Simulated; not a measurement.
# InSb: an internal coordinate against the cell, part 3 of 3

Aim: map the energy of InSb (Cmc2_1, No. 36; 4 atoms in the cell) over two coordinates, and find its wells, ridges and stiffness.

DFT PBEsol, scalar-relativistic, plane waves, PAW.

## Step 10: Grid point (0.05 Å, 31.40 Å³)

input.yaml reads:

```yaml
crystal:
  lattice:
    - [2.2246000171, -3.8543195742, 0.0]
    - [2.2246000171, 3.8543195742, 0.0]
    - [0.0, 0.0, 7.3241964916]
  atoms:
    - { symbol: In, position: [0.3331365289, 0.6668634711, 0.4879735251] }
    - { symbol: In, position: [0.6668634711, 0.3331365289, 0.9879735251] }
    - { symbol: Sb, position: [0.3272534542, 0.6727465458, 0.8620264749] }
    - { symbol: Sb, position: [0.6727465458, 0.3272534542, 0.3620264749] }
basis:
  ecutwfc: 420
kpoints:
  mp_grid: { grid: [10, 10, 6] }
hamiltonian:
  xc: pbesol
  pseudopotentials: { kind: paw, paw: { folder: soft_1 } }
scf:
  occupations: { method: gaussian, width: 0.15 }
output:
  forces: true
  stress: true
  eigenvalues: true
  write_density: true
  write_potential: true
  elf: true
  volumetric_format: npy
```

Command:

```bash
> dft run input.yaml --threads 4 --pin off --max-ram 8192MiB --backend cpu --events-out ev --progress --plain --runs-dir out
```

Standard output:

```text
Warning: <dir> the record states the generating functional pbe (its physics header spells it `PBE`), which answers neither for hamiltonian.xc's functional nor for the pbesol family's — results may be inconsistent (PPs are generated against a specific XC)
Warning: <dir> the record states the generating functional pbe (its physics header spells it `PBE`), which answers neither for hamiltonian.xc's functional nor for the pbesol family's — results may be inconsistent (PPs are generated against a specific XC)
Warning: RAYON_NUM_THREADS=4 ignored (pool sized by the plan → 4); use --threads N
Engine: dft, aarch64-unknown-linux-gnu
Pseudopotentials: kind: paw
Pseudopotential: In, paw, valence charge 13, recommended cutoff 420 eV (normal), <dir>
Pseudopotential: Sb, paw, valence charge 15, recommended cutoff 420 eV (normal), <dir>
Functional definition: PBEsol
  exchange = pbesol_x
  correlation = pbesol_c
Crystal: 4 atoms, lattice volume = 125.600 Å³
Basis set: ecut = 420 eV, 2491 PW (Γ), exchange–correlation on 60×60×100 points (8 copies of the dense FFT grid, shifted against one another)
Bands: 34, of which v1, the nominal top of the filled ones, is band 28 counted from 1 (27 counted from 0)
Symmetry: 4 space group operations
Space group: Cmc21 (ITA 36), of the structure as read, at distance tolerance 5.0e-5 Å
k-points: 124 of 600 (time reversal used)
Non-local potential: In, projectors of the file, l = 0: 2, l = 1: 2, l = 2: 2, l = 3: 1
Non-local potential: Sb, projectors of the file, l = 0: 2, l = 1: 2, l = 2: 2, l = 3: 1
PAW form: soft (Blöchl's): semilocal exchange-correlation on the pseudo side does not see the compensation charge
PAW frozen core: In, regenerated for the run's functional, and the local potential with it (the file was generated under x = pbe(κ = 0.804, μ = 0.2195149727645171), c = pbe(β = 0.06672455060314922))
PAW frozen core: Sb, regenerated for the run's functional, and the local potential with it (the file was generated under x = pbe(κ = 0.804, μ = 0.2195149727645171), c = pbe(β = 0.06672455060314922))
PAW one-centre angular grid: In, 590 points (default); XC on 64 Gauss nodes
PAW one-centre angular grid: Sb, 590 points (default); XC on 64 Gauss nodes
Initial density: superposition of atomic densities (chi_scale 0.1, normalization cell, long waves kept (reshape's long-wave potential 0.00 eV rms))
Initial wavefunctions: pseudopotential atomic-orbital guess
Functional: x = pbesol(κ = 0.804, μ = 0.12345679012345678), c = pbesol(β = 0.046)
SCF iter   1: F=—  HF=-23867.429383 eV  |F-HF|=—  |Δ(HF+E_count)|=         —  Δρ=2.39e-2  dr2=6.13e-1  ethr=3.10e-3  ⟨swp⟩=6.4  Hψ=19471  notcnv=0
preconditioner: auto → Resta (q_TF=auto, 2.385 Å⁻¹)  ε∞=3.1  [insulator: Δε(μ)=0.173 eV  Ē_g=13.584 eV  σ=0.150 eV  W_gap=0.58  n_scr=34 (ndim 8)  ℏωp=19.9 eV  f_vac=0.018  D(μ)=0.03/eV (n_scr^D=0)  ε∞_Penn≈3.1]
SCF iter   2: F=—  HF=-23867.353992 eV  |F-HF|=—  |Δ(HF+E_count)|=   7.54e-2  Δρ=1.41e-2  dr2=2.25e-1  ethr=1.09e-3  ⟨swp⟩=1.0  Hψ=5209  notcnv=0
SCF iter   3: F=—  HF=-23867.324220 eV  |F-HF|=—  |Δ(HF+E_count)|=   2.98e-2  Δρ=1.82e-3  dr2=6.14e-3  ethr=4.02e-4  ⟨swp⟩=1.7  Hψ=5023  notcnv=0
SCF iter   4: F=—  HF=-23867.325247 eV  |F-HF|=—  |Δ(HF+E_count)|=   1.03e-3  Δρ=7.35e-4  dr2=9.53e-4  ethr=1.10e-5  ⟨swp⟩=2.6  Hψ=7500  notcnv=0
SCF iter   5: F=—  HF=-23867.326182 eV  |F-HF|=—  |Δ(HF+E_count)|=   9.35e-4  Δρ=1.37e-4  dr2=3.21e-5  ethr=1.70e-6  ⟨swp⟩=2.0  Hψ=5040  notcnv=0
SCF iter   6: F=—  HF=-23867.326224 eV  |F-HF|=—  |Δ(HF+E_count)|=   4.24e-5  Δρ=3.34e-5  dr2=1.63e-6  ethr=5.74e-8  ⟨swp⟩=2.0  Hψ=5890  notcnv=0  defer=13
SCF iter   7: F=—  HF=-23867.326229 eV  |F-HF|=—  |Δ(HF+E_count)|=   5.01e-6  Δρ=8.27e-6  dr2=1.22e-7  ethr=2.91e-9  ⟨swp⟩=2.6  Hψ=6512  notcnv=0  defer=15
SCF iter   8: F=-23867.326229 eV  HF=-23867.326229 eV  |F-HF|=6.71e-9  |Δ(HF+E_count)|=   1.31e-7  Δρ=3.84e-6  dr2=1.93e-8  ethr=1.79e-10  ⟨swp⟩=14.7  Hψ=32144  notcnv=0
SCF 1 converged in 8 iterations: F = -23867.326229 eV  dr2 = 1.93e-8
SCF converged after 8 iterations
Free energy (F): -23867.326229 eV
Harris-Foulkes:  -23867.326229 eV  (|F-HF|=6.71e-9)
Internal energy: -23867.325915 eV  (E = F + TS)
E sigma→0 (E₀):  -23867.326072 eV
Entropy (-TS):   -0.000314 eV (-0.079 meV/atom)
Fermi energy:    8.660040 eV
--- Per-component energies (eV) ---
  E_band       = -471.254546
  E_kinetic    = 771.589327
  E_local      = -6067.560905  (includes V_loc(G=0)·N_el)
  E_nonlocal   = 1442.923727
  E_hartree    = 2511.894509
  E_xc         = -480.667834
  E_vxc        = -362.301593  (∫ρ·V_xc dr)
  E_paw        = -17217.399947  (= ΣΔE_a)
  E_vpaw       = -1279.696114  (= ΣTr[D̂ρ^β])
  E_aug_tail   = 0.000524  (compensation charges beyond the density's cutoff)
  E_ewald      = -4829.240833
  E_core_change = 1.135517  (= ΣΔE_core)
  E_smearing   = -0.000314  (= −TS)
  E_closure    = 0.000000  (closes the sum)
  Σ components = -23867.326229   (vs F -23867.326229, Δ=0.00e0)
--- Forces (eV/Å), atoms counted from 1 ---
  atom   1  In     0.00000000    -0.38369296     0.03873627
  atom   2  In     0.00000000     0.38369296     0.03873627
  atom   3  Sb     0.00000000    -0.40131972    -0.03873723
  atom   4  Sb     0.00000000     0.40131972    -0.03873723
  max |Σ_I F_I| component: 1.91e-6 eV/Å
--- Stress (GPa, compression-positive) ---
        6.519116       0.000000       0.000000
        0.000000       4.110902       0.000000
        0.000000       0.000000       5.277609
  P = ⅓ Tr σ = 5.3025 GPa (53.025 kbar)
--- Band table (eV; the first three rows and the last of 124) ---
  k-point 0: bands = ["-20.2293", "-20.2290", "-20.2286", "-20.2284", "-20.2173", "-20.2171", "-20.2013", "-20.2012", "-20.1994", "-20.1992", "-6.3805", "-6.3154", "-6.3114", "-6.2961", "-6.2937", "-6.2794", "-6.2043", "-6.2042", "-6.1942", "-6.1913", "-2.8633", "-1.2843", "2.3811", "7.1784", "7.3897", "8.3425", "8.4453", "8.5553", "8.7330", "8.8857", "11.1821", "11.3047", "11.5663", "12.7806"]
  k-point 1: bands = ["-20.2293", "-20.2290", "-20.2286", "-20.2284", "-20.2173", "-20.2171", "-20.2012", "-20.2011", "-20.1995", "-20.1993", "-6.3760", "-6.3161", "-6.3142", "-6.2954", "-6.2952", "-6.2808", "-6.2035", "-6.2032", "-6.1947", "-6.1919", "-2.7925", "-1.4602", "2.6999", "7.1945", "7.2426", "7.4540", "8.3254", "8.4547", "8.9502", "9.6322", "11.2772", "11.4216", "11.5356", "12.6274"]
  k-point 2: bands = ["-20.2292", "-20.2290", "-20.2286", "-20.2284", "-20.2173", "-20.2172", "-20.2008", "-20.2008", "-20.1998", "-20.1997", "-6.3635", "-6.3290", "-6.3106", "-6.2998", "-6.2926", "-6.2842", "-6.2013", "-6.2004", "-6.1962", "-6.1939", "-2.5845", "-1.8485", "3.5121", "5.8665", "7.4278", "7.6280", "8.0383", "8.1977", "9.1571", "9.8285", "11.5282", "11.7197", "12.1689", "12.2819"]
  k-point 123: bands = ["-20.2285", "-20.2285", "-20.2279", "-20.2279", "-20.2168", "-20.2168", "-20.2005", "-20.2005", "-20.1984", "-20.1984", "-6.3991", "-6.3991", "-6.2769", "-6.2769", "-6.2676", "-6.2676", "-6.2077", "-6.2077", "-6.1924", "-6.1924", "-0.9937", "-0.9937", "2.4355", "2.4355", "6.3511", "6.3511", "6.4597", "6.4597", "9.4507", "9.4507", "10.8037", "10.8037", "14.2175", "14.2175"]
```

Wall time 16 s (4 threads of Arm Neoverse V2, shared host); peak memory 0.66 GiB.

The maps below are laid out on this run's own conventional cell (a, b, c = 4.449, 7.709, 7.324 Å).

Density in a lattice plane of the grid's cell (edges 7.71 and 7.32 Å, at 0.000 of the third edge), which holds In and Sb.

Values in e/Å³, 12 rows by 12 columns:
```
 0.01  0.02  0.10  0.61  2.34  0.64  0.13  0.08  0.09  0.07  0.04  0.02
 0.01  0.02  0.08  0.25  0.40  0.24  0.08  0.03  0.03  0.03  0.02  0.01
 0.01  0.03  0.13  0.54  1.31  0.47  0.13  0.06  0.05  0.05  0.03  0.02
 0.02  0.05  0.25  3.16 12.57  2.15  0.28  0.20  0.28  0.18  0.08  0.03
 0.02  0.05  0.24  2.00  8.13  1.45  0.37  1.25  4.59  1.17  0.15  0.04
 0.02  0.04  0.12  0.32  0.46  0.32  0.29  2.98 10.19  2.95  0.18  0.04
 0.01  0.02  0.04  0.07  0.09  0.08  0.13  0.64  2.35  0.61  0.10  0.02
 0.01  0.01  0.02  0.03  0.03  0.03  0.08  0.24  0.40  0.25  0.08  0.02
 0.01  0.02  0.03  0.05  0.05  0.06  0.13  0.47  1.31  0.54  0.13  0.03
 0.02  0.03  0.08  0.18  0.28  0.20  0.28  2.15 12.57  3.16  0.25  0.05
 0.02  0.04  0.15  1.17  4.60  1.24  0.37  1.45  8.13  2.00  0.24  0.05
 0.02  0.04  0.18  2.95 10.20  2.98  0.29  0.32  0.47  0.32  0.12  0.04
```
Columns run along the first of these edges and rows up along the second, over one cell in 12 and 12 even steps from the bottom left corner. Atoms in the plane (fractional): In at (0.67, 0.51), In at (0.33, 0.01), Sb at (0.67, 0.14), Sb at (0.33, 0.64).

ELF in the same plane.

Ten even steps from '0' (0.00) to '9' (0.64):
```
000234310133477777753100
000133333333333333221000
000146666665310000000000
000268999998420000000000
001478755678742111110000
002676411257964333322100
002676200037964343333100
002676300148943323333210
002687533469832000233310
001478766689532000243210
000135777777433101343200
000012233333333333333100
000000000001356666664100
000000000002489999986200
000001111124787655787410
000122333346975211467620
000133334346973000267620
001233332334984100367620
001333200023796433578620
001234200023598666787410
```
Columns run along the first of these edges and rows up along the second, over one cell in 24 and 20 even steps from the bottom left corner. Atoms in the plane (fractional): In at (0.67, 0.51), In at (0.33, 0.01), Sb at (0.67, 0.14), Sb at (0.33, 0.64).

Both are smooth fields of the valence electrons: close to the nuclei they are not physical.

Outside the cores ELF peaks at 0.65 on the Sb–In line, 1.3 Å from Sb; 0.64 beside Sb, off the lines to its neighbours, 1.4 Å from Sb.

Energy on the map's scale: 53 meV/atom.

## Step 11: Point (0.00 Å, 36.25 Å³)

input.yaml reads:

```yaml
crystal:
  lattice:
    - [2.3336554558, -4.0432679284, 0.0]
    - [2.3336554558, 4.0432679284, 0.0]
    - [0.0, 0.0, 7.6832468627]
  atoms:
    - { symbol: In, position: [0.3331365289, 0.6668634711, 0.4879735251] }
    - { symbol: In, position: [0.6668634711, 0.3331365289, 0.9879735251] }
    - { symbol: Sb, position: [0.3335312859, 0.6664687141, 0.8620264749] }
    - { symbol: Sb, position: [0.6664687141, 0.3335312859, 0.3620264749] }
basis:
  ecutwfc: 420
kpoints:
  mp_grid: { grid: [10, 10, 6] }
hamiltonian:
  xc: pbesol
  pseudopotentials: { kind: paw, paw: { folder: soft_1 } }
scf:
  occupations: { method: gaussian, width: 0.15 }
output:
  forces: true
  stress: true
  eigenvalues: true
```

Command:

```bash
> dft run input.yaml --threads 4 --pin off --max-ram 8192MiB --backend cpu --events-out ev --progress --plain --runs-dir out
```

Standard output, cut to the lines that bear on the results:

```text
[...]
SCF converged after 8 iterations
Free energy (F): -23867.501212 eV
[...]
E sigma→0 (E₀):  -23867.500749 eV
Entropy (-TS):   -0.000926 eV (-0.232 meV/atom)
Fermi energy:    6.692571 eV
[...]
--- Forces (eV/Å), atoms counted from 1 ---
  atom   1  In     0.00000000    -0.00156192    -0.01246343
  atom   2  In    -0.00000000     0.00156192    -0.01246343
  atom   3  Sb     0.00000000    -0.00040486     0.01246854
  atom   4  Sb    -0.00000000     0.00040486     0.01246854
[...]
--- Stress (GPa, compression-positive) ---
       -1.739225       0.000000       0.000000
        0.000000      -1.752488       0.000000
        0.000000       0.000000      -1.765403
  P = ⅓ Tr σ = -1.7524 GPa (-17.524 kbar)
--- Band table (eV; the first three rows and the last of 124) ---
[...]
```

Run time: 12 s. Hardware: 4 threads of Arm Neoverse V2, shared host; peak memory 0.7 GiB.

On the map this point reads 9 meV/atom.

## Step 12: Point (−0.10 Å, 33.02 Å³)

input.yaml reads:

```yaml
crystal:
  lattice:
    - [2.2621264208, -3.9193374429, 0.0]
    - [2.2621264208, 3.9193374429, 0.0]
    - [0.0, 0.0, 7.4477471307]
  atoms:
    - { symbol: In, position: [0.3331365289, 0.6668634711, 0.4879735251] }
    - { symbol: In, position: [0.6668634711, 0.3331365289, 0.9879735251] }
    - { symbol: Sb, position: [0.3460869494, 0.6539130506, 0.8620264749] }
    - { symbol: Sb, position: [0.6539130506, 0.3460869494, 0.3620264749] }
basis:
  ecutwfc: 420
kpoints:
  mp_grid: { grid: [10, 10, 6] }
hamiltonian:
  xc: pbesol
  pseudopotentials: { kind: paw, paw: { folder: soft_1 } }
scf:
  occupations: { method: gaussian, width: 0.15 }
output:
  forces: true
  stress: true
  eigenvalues: true
```

Command:

```bash
> dft run input.yaml --threads 4 --pin off --max-ram 8192MiB --backend cpu --events-out ev --progress --plain --runs-dir out
```

Standard output, cut to the lines that bear on the results:

```text
[...]
SCF converged after 8 iterations
Free energy (F): -23867.415504 eV
[...]
E sigma→0 (E₀):  -23867.415227 eV
Entropy (-TS):   -0.000553 eV (-0.138 meV/atom)
Fermi energy:    7.942261 eV
[...]
--- Forces (eV/Å), atoms counted from 1 ---
  atom   1  In     0.00000000     0.78252404     0.07205729
  atom   2  In     0.00000000    -0.78252404     0.07205729
  atom   3  Sb     0.00000000     0.84213482    -0.07205542
  atom   4  Sb     0.00000000    -0.84213482    -0.07205542
[...]
--- Stress (GPa, compression-positive) ---
        0.469690       0.000000       0.000000
        0.000000       4.587110       0.000000
        0.000000       0.000000       2.316611
  P = ⅓ Tr σ = 2.4578 GPa (24.578 kbar)
--- Band table (eV; the first three rows and the last of 124) ---
[...]
```

Wall time 11 s (4 threads of Arm Neoverse V2, shared host); peak memory 0.66 GiB.

That is 31 meV/atom from the zero.

## Step 13: Point (0.00 Å, 39.48 Å³)

input.yaml reads:

```yaml
crystal:
  lattice:
    - [2.4010494336, -4.1600340551, 0.0]
    - [2.4010494336, 4.1600340551, 0.0]
    - [0.0, 0.0, 7.9051324742]
  atoms:
    - { symbol: In, position: [0.3331365289, 0.6668634711, 0.4879735251] }
    - { symbol: In, position: [0.6668634711, 0.3331365289, 0.9879735251] }
    - { symbol: Sb, position: [0.3335312859, 0.6664687141, 0.8620264749] }
    - { symbol: Sb, position: [0.6664687141, 0.3335312859, 0.3620264749] }
basis:
  ecutwfc: 420
kpoints:
  mp_grid: { grid: [10, 10, 6] }
hamiltonian:
  xc: pbesol
  pseudopotentials: { kind: paw, paw: { folder: soft_1 } }
scf:
  occupations: { method: gaussian, width: 0.15 }
output:
  forces: true
  stress: true
  eigenvalues: true
  write_density: true
  write_potential: true
  elf: true
  volumetric_format: npy
```

Command:

```bash
> dft run input.yaml --threads 4 --pin off --max-ram 8192MiB --backend cpu --events-out ev --progress --plain --runs-dir out
```

Standard output, cut to the lines that bear on the results:

```text
Warning: <dir> the record states the generating functional pbe (its physics header spells it `PBE`), which answers neither for hamiltonian.xc's functional nor for the pbesol family's — results may be inconsistent (PPs are generated against a specific XC)
[...]
Warning: RAYON_NUM_THREADS=4 ignored (pool sized by the plan → 4); use --threads N
[...]
[... 4 set-up lines as earlier in the session ...]
[...]
E sigma→0 (E₀):  -23867.257155 eV
Entropy (-TS):   -0.001466 eV (-0.367 meV/atom)
Fermi energy:    5.699725 eV
[...]
--- Forces (eV/Å), atoms counted from 1 ---
  atom   1  In     0.00000000    -0.00114816    -0.02834238
  atom   2  In    -0.00000000     0.00114816    -0.02834238
  atom   3  Sb     0.00000000     0.00043937     0.02834298
  atom   4  Sb    -0.00000000    -0.00043937     0.02834298
[...]
--- Stress (GPa, compression-positive) ---
       -4.044580       0.000000       0.000000
        0.000000      -4.053606       0.000000
        0.000000       0.000000      -4.089211
  P = ⅓ Tr σ = -4.0625 GPa (-40.625 kbar)
--- Band table (eV; the first three rows and the last of 124) ---
[...]
```

Wall time 15 s (4 threads of Arm Neoverse V2, shared host); peak memory 0.77 GiB.

On the map this point reads 70 meV/atom.

## Step 14: Energy over the grid

49 points were computed. Energies in meV/atom, from the relaxed crystal:

```
volume per atom at fixed shape (Å³) ↓, shift of Sb3 along [0 1 0], its symmetry partners moved alike (measured in the relaxed cell) (Å) →  −0.15  −0.10  −0.05  0.00  0.05  0.10  0.15
                                                                                                                                    39.48    102     84     73    70    73    82    96
                                                                                                                                    37.86     69     49     38    34    37    47    62
                                                                                                                                    36.25     48     26     13     9    13    24    40
                                                                                                                                    34.63     42     18      4     0     4    16    34
                                                                                                                                    33.02     57     31     16    11    15    28    48
                                                                                                                                    31.40    100     70     53    48    53    67    89
                                                                                                                                    29.78    177    144    126   120   126   141   166
```

The band gap on the k-mesh (eV) at each point:

```tsv
volume per atom at fixed shape (Å³) ↓, shift of Sb3 along [0 1 0], its symmetry partners moved alike (measured in the relaxed cell) (Å) →	−0.15	−0.10	−0.05	0.00	0.05	0.10	0.15
39.48	0.05	0.07	0.00	0.00	0.00	0.00	0.00
37.86	0.06	0.07	0.00	0.00	0.00	0.00	0.00
36.25	0.00	0.00	0.00	0.00	0.00	0.00	0.00
34.63	0.00	0.00	0.00	0.00	0.00	0.00	0.00
33.02	0.00	0.00	0.00	0.00	0.00	0.00	0.00
31.40	0.08	0.12	0.16	0.22	0.18	0.17	0.20
29.78	0.38	0.37	0.39	0.43	0.41	0.45	0.51
```

## Step 15: Summary of results

What follows sums up all 3 parts. Changes of volume or cell count from the first structure of part 1.

| quantity | value |
| --- | --- |
| relaxed cell | a = 4.597 Å, b = 4.597 Å, c = 7.567 Å, α = 90.00°, β = 90.00°, γ = 120.00° |
| space group (0.01 Å) | P6_3mc (No. 186) |
| volume | 34.63 Å³/atom |
| lowest point | (0.00 Å, 34.63 Å³), 0 meV/atom |
| highest computed point | (−0.15 Å, 29.78 Å³), 177 meV/atom above the lowest |
| band gap on the k-mesh (eV) | 0.00 at (−0.15 Å, 33.02 Å³) to 0.51 at (0.15 Å, 29.78 Å³); 0.00 at the lowest point |
| time for all points | 11 min on 4 threads, shared host |

In words: The relaxed volume is 1.8 % smaller than at the start. The lowest computed point is at (0.00 Å, 34.63 Å³), which is the relaxed crystal itself. The grid shows no other well, apart from its symmetry copies. The highest computed point, (−0.15 Å, 29.78 Å³), lies 177 meV/atom above the lowest. Round the minimum the two coordinates are nearly uncoupled. The gap closes in part of the range. With the other coordinates free, the energies away from the reference would be the same or lower. These runs have no spin-orbit coupling; with Sb it would split and shift bands.

The gaps are Kohn-Sham values of a semilocal functional, not quasiparticle or optical gaps. Such gaps usually fall short of the measured ones; spin-orbit coupling, left out here, narrows gaps with Sb, so the two errors partly cancel. Counted by bands, a gap of 0.08 to 0.09 eV stays open on the mesh in 3 runs that read as metallic: the smearing reaches across it.
